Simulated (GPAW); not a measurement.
Runs of GPAW 26.7.0 on AgRh. It takes space group P-6m2 (No. 187, hexagonal). The conventional cell has a = 2.778 Å, b = 2.778 Å, c = 4.809 Å, α = 90.00°, β = 90.00°, γ = 120.00°. Ag (site symmetry -6m2) is surrounded by 6 Ag at 2.78 Å and 6 Rh at 2.89 Å. Rh (site symmetry -6m2) is surrounded by 6 Rh at 2.78 Å and 6 Ag at 2.89 Å. The cell comes from a database or a generator and needn't be the stable form of this composition.

```csv
task,level,potentials or basis,cell,k mesh,cutoff (eV),maxiter,optimizer,fmax,max steps,convergence,gap on the mesh (eV),pressure (GPa),relaxed volume (Å³/atom)
relaxation of cell and atoms,PBEsol,"PAW data sets generated in the run's folder for this functional, pw",relaxed,8 × 8 × 4,600,150,BFGS,0.02 eV/Å,60,density=1e-05 forces=0.0001,none,-0.1,15.11
relaxation of cell and atoms,PBEsol+D3(BJ)+ATM,"PAW data sets generated in the run's folder for this functional, pw",relaxed,8 × 8 × 4,600,150,BFGS,0.02 eV/Å,60,density=1e-05 forces=0.0001,none,0.0,14.73
relaxation of cell and atoms,PBEsol+D3(BJ),"PAW data sets generated in the run's folder for this functional, pw",relaxed,8 × 8 × 4,600,150,BFGS,0.02 eV/Å,60,density=1e-05 forces=0.0001,none,0.0,14.61
optical spectrum,LDA,"the program's PAW data sets (release 1.2.1) made for this functional, pw",as given,9 × 9 × 5,500,150,-,-,-,-,none,-,-
single point,PBE,"GPAW PAW data sets (gpaw-data 1.2.1), pw",as given,9 × 9 × 5,500,120,-,-,-,default,none,-1.8,-
relaxation of cell and atoms,PBEsol+D3,"PAW data sets generated in the run's folder for this functional, pw",relaxed,8 × 8 × 4,600,150,BFGS,0.02 eV/Å,60,density=1e-05 forces=0.0001,none,0.1,(b)
relaxation of cell and atoms,PBEsol+D4,"PAW data sets generated in the run's folder for this functional, pw",relaxed,8 × 8 × 4,600,150,BFGS,0.02 eV/Å,60,density=1e-05 forces=0.0001,none,0.0,(a)
```

Alike in all rows: no spin polarisation; smearing fermi-dirac 0.05 eV.

Task: Estimate the missing entries.

Result: (a) 14.79; (b) 14.66.

Caveats: the real-space grid changes only in steps as the cell moves (some runs); pairwise dispersion overbinds metals, which lowers pressure and volume (some runs); the intraband term hangs on this k mesh (some runs); the long-wavelength limit can be off by several per cent where d states take part (some runs); independent-particle spectra lack excitons (some runs); the cutoff is short for stress and forces, so pressures can be off by a GPa or more (some runs).

A k mesh can miss the band edges, and the runs leave out spin-orbit coupling on Ag, Rh.

A gap of «none» marks a metal or a gap under the smearing width.

Cost: 7 timed runs behind this (inputs of 2 atoms) took 18 s to 5 min of wall time each (median 72 s), on one thread of Arm Neoverse V1 or Intel Xeon Platinum 8488C (Sapphire Rapids). Among them: PBE single point, 18 s; PBEsol+D3 cell relaxation, 69 s; PBEsol+D3(BJ) cell relaxation, 69 s; PBEsol cell relaxation, 77 s; PBEsol+D4 cell relaxation, 89 s. This isn't a like-for-like benchmark. The hosts were shared, so the times are rough.
